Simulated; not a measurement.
# SiO2: stress in a strained cell

Aim: deform SiO2 (equal xx and yy strain of +1 %) and compute stress, forces and field gradients with LAPW, PAW and all-electron datasets made for the crystal.

Method: DFT PBEsol, scalar-relativistic.

**1. The starting structure**

The structure is tetragonal, space group I-42d (No. 122). The conventional cell has a = 4.748 Å, b = 4.748 Å, c = 7.488 Å, α = 90.00°, β = 90.00°, γ = 90.00°. Around Si (site symmetry -4) lie 4 O at 1.62 Å. Around O (site symmetry 2) lie 2 Si at 1.62 Å.

Coordinates:

```cif
data_structure
_symmetry_space_group_name_H-M 'I-42d'
_symmetry_Int_Tables_number 122
_cell_length_a 4.7481
_cell_length_b 4.7481
_cell_length_c 7.4880
_cell_angle_alpha 90.000
_cell_angle_beta 90.000
_cell_angle_gamma 90.000
_cell_volume 168.81
loop_
_atom_site_label
_atom_site_type_symbol
_atom_site_symmetry_multiplicity
_atom_site_Wyckoff_symbol
_atom_site_fract_x
_atom_site_fract_y
_atom_site_fract_z
_atom_site_occupancy
Si1 Si 4 a 0.00000 0.00000 0.00000 1
O1 O 8 d 0.25000 0.62338 0.37500 1
```

The file gives the conventional cell by its symmetry; the runs use the cell typed in the input.

Atoms are numbered in the order of the input: Si1, Si2, O3, O4, O5, O6.

**2. The deformed structure**

Space group I-42d before, I-42d after.

**3. All-electron LAPW**

input.yaml

```yaml
crystal:
  lattice:
    - [-2.3977905, 2.3977905, 3.744]
    - [2.3977905, -2.3977905, 3.744]
    - [2.3977905, 2.3977905, -3.744]
  atoms:
    - { symbol: Si, position: [0.0, 0.0, 0.0] }
    - { symbol: Si, position: [0.75, 0.25, 0.5] }
    - { symbol: O, position: [0.99838, 0.625, 0.87338] }
    - { symbol: O, position: [0.375, 0.24838, 0.37338] }
    - { symbol: O, position: [0.75162, 0.125, 0.12662] }
    - { symbol: O, position: [0.875, 0.00162, 0.62662] }
kpoints:
  mp_grid: { grid: [7, 7, 7] }
  band_path:
    path:
      - [0.0, 0.0, 0.0]
      - [0.0, 0.0, 0.5]
      - [0.25, 0.25, 0.25]
      - [0.0, 0.5, 0.0]
      - [0.0, 0.0, 0.0]
      - [0.5, 0.5, -0.5]
      - [0.3525394064, 0.6474605936, -0.3525394064]
      - [-0.3525394064, 0.3525394064, 0.3525394064]
      - [0.0, 0.0, 0.0]
    npoints: 5
scf:
  occupations: { method: fermi_dirac, width: 0.03 }
hamiltonian:
  xc: pbesol
  pseudopotentials: { kind: all_electron, lapw: { basis_error: 0.001 } }
output:
  forces: true
  stress: true
  eigenvalues: true
```

The run is started by

```sh
> dft run input.yaml --threads 2 --pin off --max-ram 8192MiB --backend cpu --events-out ev --progress --plain --runs-dir out
```

Log, shortened:

```text
LAPW: plane waves up to 11.903 Å⁻¹, error target 1.0e-3 eV per atom; small_component_spin mean_spin; O in spheres of 0.788 Å, 8 of its electrons in bands, Dirac shells []; Si in spheres of 0.844 Å, 12 of its electrons in bands, Dirac shells []
[...]
Pseudopotentials: kind: all_electron
Pseudopotential: Si, LAPW, valence charge 12, Koelling and Harmon's equation, gaussian nucleus
Pseudopotential: O, LAPW, valence charge 8, Koelling and Harmon's equation, gaussian nucleus
Functional definition: PBEsol
[...]
Crystal: 6 atoms, lattice volume = 86.103 Å³
Basis set: ecut = 539.8195609770726 eV, 2455 PW (Γ), exchange–correlation at level 2
Bands: 34, of which v1, the nominal top of the filled ones, is band 28 counted from 1 (27 counted from 0)
Symmetry: 8 space group operations
Space group: I-42d (ITA 122), of the structure as read, at distance tolerance 4.4e-5 Å
k-points: 40 of 343 (time reversal used)
[...]
SCF iter   1: F=—  HF=-23935.828534 eV  |F-HF|=—  |Δ(HF+E_count)|=         —  Δρ=1.27e-1  dr2=1.32e1  ethr=2.36e-2  ⟨swp⟩=2.0  Hψ=9682  notcnv=0
[...]
the basis was enlarged: its passes take 555.6 KiB over the memory plan, 2 of 2 planned eigensolver slots
[...]
SCF iter   8: F=-23929.953590 eV  HF=-23929.953590 eV  |F-HF|=9.26e-8  |Δ(HF+E_count)|=   1.90e-6  Δρ=7.62e-6  dr2=5.45e-8  ethr=1.04e-9  ⟨swp⟩=3.0  Hψ=4379  notcnv=0
[...]
NSCF: frozen V_eff on 41 k-points
SCF converged after 8 iterations
Free energy (F): -23929.953590 eV
[...]
E sigma→0 (E₀):  -23929.953590 eV
Fermi energy:    4.506641 eV
[...]
--- Forces (eV/Å), atoms counted from 1 ---
  atom   1  Si     0.00000000     0.00000000     0.00000000
  atom   2  Si     0.00000000    -0.00000000     0.00000000
  atom   3  O      0.00000000    -0.27171033     0.00000000
  atom   4  O     -0.27171033     0.00000000    -0.00000000
  atom   5  O      0.00000000     0.27171033    -0.00000000
  atom   6  O      0.27171033    -0.00000000     0.00000000
[...]
--- Stress (GPa, compression-positive) ---
       -1.691923       0.000000       0.000000
        0.000000      -1.691923       0.000000
        0.000000       0.000000      -3.237116
  P = ⅓ Tr σ = -2.2070 GPa (-22.070 kbar)
--- Band table (eV; the first three rows and the last of 40) ---
[...]
```

It took 1.8 min on 2 threads of Arm Neoverse V1, shared host; peak memory 0.71 GiB.

Read from it: pressure -2.21 GPa; gap 5.87 eV, direct at Γ; largest force 0.272 eV/Å.

**4. PAW on the default files**

input.yaml

```yaml
crystal:
  lattice:
    - [-2.3977905, 2.3977905, 3.744]
    - [2.3977905, -2.3977905, 3.744]
    - [2.3977905, 2.3977905, -3.744]
  atoms:
    - { symbol: Si, position: [0.0, 0.0, 0.0] }
    - { symbol: Si, position: [0.75, 0.25, 0.5] }
    - { symbol: O, position: [0.99838, 0.625, 0.87338] }
    - { symbol: O, position: [0.375, 0.24838, 0.37338] }
    - { symbol: O, position: [0.75162, 0.125, 0.12662] }
    - { symbol: O, position: [0.875, 0.00162, 0.62662] }
kpoints:
  mp_grid: { grid: [7, 7, 7] }
scf:
  occupations: { method: fermi_dirac, width: 0.03 }
hamiltonian:
  xc: pbesol
  pseudopotentials: { kind: paw }
output:
  forces: true
  stress: true
  eigenvalues: true
  efg: { contact_densities: true }
```

The run is started by

```sh
> dft run input.yaml --threads 2 --pin off --max-ram 8192MiB --backend cpu --events-out ev --progress --plain --runs-dir out
```

Log:

```text
Engine: dft
Pseudopotentials: kind: paw
Pseudopotential: Si, paw, valence charge 4, recommended cutoff 420 eV (normal)
Pseudopotential: O, paw, valence charge 6, recommended cutoff 420 eV (normal)
[... 1 set-up line as earlier in the session ...]
  exchange = pbesol_x
  correlation = pbesol_c
Crystal: 6 atoms, lattice volume = 86.103 Å³
Basis set: ecut = 420 eV, 1657 PW (Γ), exchange–correlation on 72×72×72 points (8 copies of the dense FFT grid, shifted against one another)
Bands: 22, of which v1, the nominal top of the filled ones, is band 16 counted from 1 (15 counted from 0)
[... 2 set-up lines as earlier in the session ...]
k-points: 40 of 343 (time reversal used)
Non-local potential: Si, projectors of the file, l = 0: 2, l = 1: 2, l = 2: 2
Non-local potential: O, projectors of the file, l = 0: 2, l = 1: 2, l = 2: 1
PAW form: soft (Blöchl's): semilocal exchange-correlation on the pseudo side does not see the compensation charge
PAW frozen core: Si, regenerated for the run's functional, and the local potential with it (the file was generated under x = pbe(κ = 0.804, μ = 0.2195149727645171), c = pbe(β = 0.06672455060314922))
PAW frozen core: O, regenerated for the run's functional, and the local potential with it (the file was generated under x = pbe(κ = 0.804, μ = 0.2195149727645171), c = pbe(β = 0.06672455060314922))
PAW one-centre angular grid: Si, 110 points (default); XC on 64 Gauss nodes
PAW one-centre angular grid: O, 110 points (default); XC on 64 Gauss nodes
Initial density: superposition of atomic densities (neutral atoms: chi_scale 0, normalization atom), corrected by the library's trained network
Initial wavefunctions: pseudopotential atomic-orbital guess
Functional: x = pbesol(κ = 0.804, μ = 0.12345679012345678), c = pbesol(β = 0.046)
SCF iter   1: F=—  HF=-3493.215806 eV  |F-HF|=—  |Δ(HF+E_count)|=         —  Δρ=1.04e-2  dr2=6.96e-2  ethr=1.77e-3  ⟨swp⟩=6.9  Hψ=5205  notcnv=0  defer=1
preconditioner: auto → none  [insulator: Δε(μ)=5.751 eV  Ē_g=16.326 eV  σ=0.030 eV  W_gap=1.00  n_scr=14 (ndim 8)  ℏωp=22.6 eV  f_vac=0.212  D(μ)=0.00/eV (n_scr^D=0)  ε∞_Penn≈2.9]
SCF iter   2: F=—  HF=-3493.200219 eV  |F-HF|=—  |Δ(HF+E_count)|=   1.56e-2  Δρ=3.94e-3  dr2=8.39e-3  ethr=2.18e-4  ⟨swp⟩=2.1  Hψ=1889  notcnv=0  defer=76
SCF iter   3: F=—  HF=-3493.197741 eV  |F-HF|=—  |Δ(HF+E_count)|=   2.48e-3  Δρ=5.18e-4  dr2=8.05e-5  ethr=2.62e-5  ⟨swp⟩=2.0  Hψ=1448  notcnv=0  defer=36
automatic band count: iteration 3 solves 21 bands in place of 22: the levels show a gap, and the empty bands left out lie too high to hold charge; the band table lists the bands solved (type scf.n_extra_bands for more)
SCF iter   4: F=—  HF=-3493.198012 eV  |F-HF|=—  |Δ(HF+E_count)|=   2.71e-4  Δρ=7.65e-5  dr2=2.21e-6  ethr=2.52e-7  ⟨swp⟩=2.0  Hψ=1469  notcnv=0  defer=36
SCF iter   5: F=—  HF=-3493.198013 eV  |F-HF|=—  |Δ(HF+E_count)|=   1.15e-6  Δρ=3.01e-5  dr2=2.60e-7  ethr=6.91e-9  ⟨swp⟩=2.4  Hψ=1329  notcnv=0  defer=36
SCF iter   6: F=-3493.198013 eV  HF=-3493.198013 eV  |F-HF|=1.66e-9  |Δ(HF+E_count)|=   1.06e-7  Δρ=1.63e-6  dr2=1.09e-9  ethr=3.13e-10  ⟨swp⟩=9.3  Hψ=3895  notcnv=0
SCF 1 converged in 6 iterations: F = -3493.198013 eV  dr2 = 1.09e-9
SCF converged after 6 iterations
Free energy (F): -3493.198013 eV
Harris-Foulkes:  -3493.198013 eV  (|F-HF|=1.66e-9)
Internal energy: -3493.198013 eV  (E = F + TS)
E sigma→0 (E₀):  -3493.198013 eV
Fermi energy:    3.896010 eV
--- Per-component energies (eV) ---
  E_band       = -177.322826
  E_kinetic    = 799.335785
  E_local      = -2203.145404  (includes V_loc(G=0)·N_el)
  E_nonlocal   = 241.401892
  E_hartree    = 803.683625
  E_xc         = -402.568193
  E_vxc        = -469.953545  (∫ρ·V_xc dr)
  E_paw        = -1611.158734  (= ΣΔE_a)
  E_vpaw       = -152.338794  (= ΣTr[D̂ρ^β])
  E_aug_tail   = 0.010274  (compensation charges beyond the density's cutoff)
  E_ewald      = -1120.961532
  E_core_change = 0.204273  (= ΣΔE_core)
  E_smearing   = -0.000000  (= −TS)
  E_closure    = -0.000000  (closes the sum)
  Σ components = -3493.198013   (vs F -3493.198013, Δ=0.00e0)
--- Forces (eV/Å), atoms counted from 1 ---
  atom   1  Si     0.00000000    -0.00000000    -0.00000000
  atom   2  Si    -0.00000000     0.00000000    -0.00000000
  atom   3  O     -0.00000000    -0.26654278    -0.00000000
  atom   4  O     -0.26654278    -0.00000000     0.00000000
  atom   5  O     -0.00000000     0.26654278    -0.00000000
  atom   6  O      0.26654278    -0.00000000    -0.00000000
  max |Σ_I F_I| component: 1.56e-17 eV/Å
--- Stress (GPa, compression-positive) ---
       -1.627517       0.000000       0.000000
        0.000000      -1.627517       0.000000
        0.000000       0.000000      -3.162449
  P = ⅓ Tr σ = -2.1392 GPa (-21.392 kbar)
--- PAW observables at the nuclei: V_zz in 10²¹ V/m², potentials from the cell's mean, atoms counted from 1 ---
  atom   1  Si V_zz =    -0.484600   η = 0.0000   by run symmetry: allowed
            electrostatic potential = -1353.527265 V   contact ρ = 12752.414361 e/Å³
  atom   2  Si V_zz =    -0.484600   η = 0.0000   by run symmetry: allowed
            electrostatic potential = -1353.527265 V   contact ρ = 12752.414361 e/Å³
  atom   3  O  V_zz =    +9.036165   η = 0.3183   by run symmetry: allowed
            electrostatic potential = -617.458771 V   contact ρ = 2140.493556 e/Å³
  atom   4  O  V_zz =    +9.036165   η = 0.3183   by run symmetry: allowed
            electrostatic potential = -617.458771 V   contact ρ = 2140.493556 e/Å³
  atom   5  O  V_zz =    +9.036165   η = 0.3183   by run symmetry: allowed
            electrostatic potential = -617.458771 V   contact ρ = 2140.493556 e/Å³
  atom   6  O  V_zz =    +9.036165   η = 0.3183   by run symmetry: allowed
            electrostatic potential = -617.458771 V   contact ρ = 2140.493556 e/Å³
--- Band table (eV; the first three rows and the last of 40) ---
  k-point 0: bands = ["-17.9899", "-15.8893", "-15.8893", "-15.8800", "-7.8184", "-4.2991", "-4.2991", "-3.9993", "-1.5147", "-1.0106", "-0.3972", "-0.3972", "-0.3514", "-0.1165", "0.9227", "0.9227", "6.7795", "9.4567", "12.0268", "12.0268", "12.0961"]
  k-point 1: bands = ["-17.9025", "-16.0213", "-15.9005", "-15.8895", "-7.6304", "-4.5049", "-4.2000", "-3.8741", "-1.5898", "-0.9325", "-0.7047", "-0.4434", "-0.3867", "0.0353", "0.8872", "0.8879", "7.2492", "9.7579", "11.2803", "11.8346", "12.2303"]
  k-point 2: bands = ["-17.6517", "-16.3638", "-15.9246", "-15.9155", "-7.1185", "-4.9722", "-3.9478", "-3.6908", "-1.7465", "-1.1729", "-0.8190", "-0.7111", "-0.2694", "0.2385", "0.7965", "0.8092", "8.3819", "10.4642", "10.7388", "11.3245", "12.0836"]
  k-point 39: bands = ["-17.1180", "-17.0238", "-15.9321", "-15.9204", "-5.9119", "-5.6951", "-3.7488", "-3.6785", "-1.6005", "-1.3312", "-1.1007", "-0.6703", "-0.5657", "-0.3918", "0.7502", "0.8078", "9.8271", "9.9503", "10.3042", "10.5073", "12.5805"]
```

Wall time 4.5 s (2 threads of Arm Neoverse V1, shared host); peak memory 0.34 GiB.

This run gives: pressure -2.14 GPa; gap on the k mesh 5.86 eV (an odd mesh misses the zone boundary); largest force 0.267 eV/Å; Vzz Si1 -0.48 (η = 0.00), O3 9.04 (η = 0.32) (10²¹ V/m²).

[end of part 1 of 2]
